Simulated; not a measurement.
# HgTe (F-43m): cell relaxations under several functionals, by script

Wanted for HgTe (F-43m): cell relaxations under several functionals.

Program: the Python package of the program. The levels of theory stand in the script. These are calculated values, not measurements.

### 1 The system

It takes space group F-43m (No. 216, cubic). Conventional cell: a = 6.429 Å, b = 6.429 Å, c = 6.429 Å, α = 90.00°, β = 90.00°, γ = 90.00°. Hg (site symmetry -43m) is surrounded by 4 Te at 2.78 Å. Te (site symmetry -43m) has 4 Hg at 2.78 Å as nearest neighbours.

The script holds or builds the structure itself.

### 2 The code

File lattice_hgte.py:

```python
"""Relaxed cell of HgTe under several functionals."""

import dft as az
import numpy as np

def edges_and_angles(cell):
    cell = np.asarray(cell)
    a, b, c = np.linalg.norm(cell, axis=1)
    cosines = cell[1] @ cell[2] / (b * c), cell[0] @ cell[2] / (a * c), cell[0] @ cell[1] / (a * b)
    return (a, b, c, *np.degrees(np.arccos(cosines)))


def main() -> None:
    vectors = np.array([
        [0.0, 3.2145, 3.2145],
        [3.2145, 0.0, 3.2145],
        [3.2145, 3.2145, 0.0],
    ])
    structure = (
        az.Lattice.of(vectors)
        .atom("Hg", (0.0, 0.0, 0.0))
        .atom("Te", (0.25, 0.25, 0.25))
    )

    setup = structure.calculation()
    setup = setup.kpoints(6)
    setup = setup.occupations(az.OccupationsMethod.METHFESSEL_PAXTON, width=0.05).relax(cell=True, force_tolerance=0.01, max_steps=100)

    levels = [("r2scan", "none"), ("r2scan", "d4"), ("pbe", "d4"), ("r2scan", "rvv10")]
    print("level            a       b       c    alpha   beta  gamma  V/atom  steps")
    for name, dispersion in levels:
        seen = []
        run = setup.functional(name, dispersion=dispersion).session().plan()
        out = run.execute(on_event=lambda e: seen.append(e) if e["event"] == "relax_step" else None)
        cell = out.lattice.cell_ang
        label = name if dispersion == "none" else f"{name}+{dispersion}"
        print("{:13s} {:7.4f} {:7.4f} {:7.4f} {:6.2f} {:6.2f} {:6.2f}".format(label, *edges_and_angles(cell)), f"{abs(np.linalg.det(cell)) / len(out.lattice.sites):7.3f} {len(seen):5d}")


if __name__ == "__main__":
    main()
```

### 3 The calls as engine input

The package turns the script's settings into the engine's input (first run):

```yaml
crystal:
  lattice:
    - [0.0, 3.2145, 3.2145]
    - [3.2145, 0.0, 3.2145]
    - [3.2145, 3.2145, 0.0]
  atoms:
    - { symbol: Hg, position: [0.0, 0.0, 0.0] }
    - { symbol: Te, position: [0.25, 0.25, 0.25] }
kpoints:
  mp_grid:
    grid: [6, 6, 6]
hamiltonian:
  xc: r2scan
  dispersion: none
scf:
  occupations:
    method: methfessel_paxton
    width: 0.05
relax:
  f_tol: 0.01
  max_steps: 100
  cell: {}
```

### 4 The run

Command:

```bash
$ python lattice_hgte.py
```

The log of the run:

```text
level            a       b       c    alpha   beta  gamma  V/atom  steps
DeckWarning: basis.ecutwfc = 500 eV, auto-derived from the records' recommended cutoffs: set by Hg (their level for a meta-GGA)
r2scan         4.6487  4.6487  4.6487  60.00  60.00  60.00  35.519     5
r2scan+d4      4.6285  4.6285  4.6285  60.00  60.00  60.00  35.058     5
DeckWarning: basis.ecutwfc = 420 eV, auto-derived from the records' recommended cutoffs: set by Hg (normal level)
pbe+d4         4.6285  4.6285  4.6285  60.00  60.00  60.00  35.056     5
r2scan+rvv10   4.6162  4.6162  4.6162  60.00  60.00  60.00  34.778     5
```

(Warnings from the package without file and line.)

Wall time 2 min (1 thread of Arm Neoverse V2, shared host); peak memory 0.72 GiB.

### 5 The engine's runs

One row for each of the 4 runs:

| run | functional | dispersion | energy (eV/atom) | final volume (Å³/atom) | pressure (GPa) | SCF cycles in all | CPU time (s) |
| --- | --- | --- | --- | --- | --- | --- | --- |
| 1 | r2scan | none | -10411.5169 | 35.52 | 0.03 | 33 | 30 |
| 2 | r2scan | d4 | -10411.6469 | 35.06 | 0.02 | 32 | 30 |
| 3 | pbe | d4 | -10397.2266 | 35.06 | 0.00 | 26 | 10 |
| 4 | r2scan | rvv10 | -10408.8794 | 34.78 | 0.02 | 32 | 49 |

Energies are free energies F = E - TS of the smeared occupations. Totals under unlike functionals or potentials can't be compared directly.

### 6 How the relaxation of run 1 went

Relaxation path:

```csv
step,E - E(step 1) (eV/cell),largest force component (eV/Å),pressure (GPa),volume (Å³)
1,0.0000,0.0000,3.23,66.43
2,-0.0256,0.0000,-1.58,74.27
3,-0.0423,0.0000,-0.23,71.50
4,-0.0427,0.0000,0.02,71.04
5,-0.0439,0.0000,0.03,71.04
```

Step 1 is the start. Step 5 repeats the geometry before it on a plane-wave basis chosen anew for that cell, so its energy need not be comparable with the rows above.

Lengths and angles in the start's conventional setting:

|  | before | after | change |
| --- | --- | --- | --- |
| a (Å) | 6.429 | 6.574 | +2.3 % |
| b (Å) | 6.429 | 6.574 | +2.3 % |
| c (Å) | 6.429 | 6.574 | +2.3 % |
| volume (Å³/atom) | 33.22 | 35.52 | +6.9 % |
| shortest distance (Å) | 2.784 | 2.847 | +2.3 % |
| space group (0.01 Å) | F-43m | F-43m | same |

Forces and stress were held to the start's 24 operations: a distortion of lower symmetry was not tested.

### 7 How the relaxation of run 4 went

The steps of the relaxation:

| step | energy from step 1 (eV/cell) | largest force component (eV/Å) | pressure (GPa) | volume (Å³) |
| --- | --- | --- | --- | --- |
| 1 | 0.0000 | 0.0000 | 2.25 | 66.43 |
| 2 | -0.0105 | 0.0000 | -1.29 | 71.84 |
| 3 | -0.0203 | 0.0000 | -0.13 | 69.78 |
| 4 | -0.0204 | 0.0000 | 0.01 | 69.56 |
| 5 | -0.0212 | 0.0000 | 0.02 | 69.56 |

Step 1 is the start. Step 5 repeats the geometry before it on a plane-wave basis chosen anew for that cell, so its energy need not be comparable with the rows above.

Lengths and angles in the start's conventional setting:

|  | before | after | change |
| --- | --- | --- | --- |
| a (Å) | 6.429 | 6.528 | +1.5 % |
| b (Å) | 6.429 | 6.528 | +1.5 % |
| c (Å) | 6.429 | 6.528 | +1.5 % |
| volume (Å³/atom) | 33.22 | 34.78 | +4.7 % |
| shortest distance (Å) | 2.784 | 2.827 | +1.5 % |
| space group (0.01 Å) | F-43m | F-43m | same |

The run keeps the 24 symmetry operations of the start, so it could not have lowered the symmetry.

### 8 Results

| quantity | value |
| --- | --- |
| runs compared | 4 |
| relaxed volume | 34.78 (r2scan rvv10) to 35.52 Å³/atom (r2scan) |

**Reading.** From smallest to largest: r2SCAN+RVV10 (34.78 Å³ an atom, +4.7 % against the start), PBE+D4 (35.06 Å³ an atom, +5.5 % against the start), r2SCAN+D4 (35.06 Å³ an atom, +5.5 % against the start) and r2SCAN (35.52 Å³ an atom, +6.9 % against the start). The spread is 2.1 % in volume. In run 1, over 3 moves the cell grew by 6.9 % in volume, and the space group stayed F-43m. In run 4, over 3 moves the cell grew by 4.7 % in volume, and the space group stayed F-43m. Notes:
- Forces vanish by symmetry, so the ions can't move, and the end may be a saddle.
- Cold and Methfessel-Paxton smearing aren't meant for a gap as narrow as their width.
- Edges and angles that the script prints are those of the cell as typed, here a primitive one.
- Spin-orbit coupling, which matters for elements this heavy, is left out.
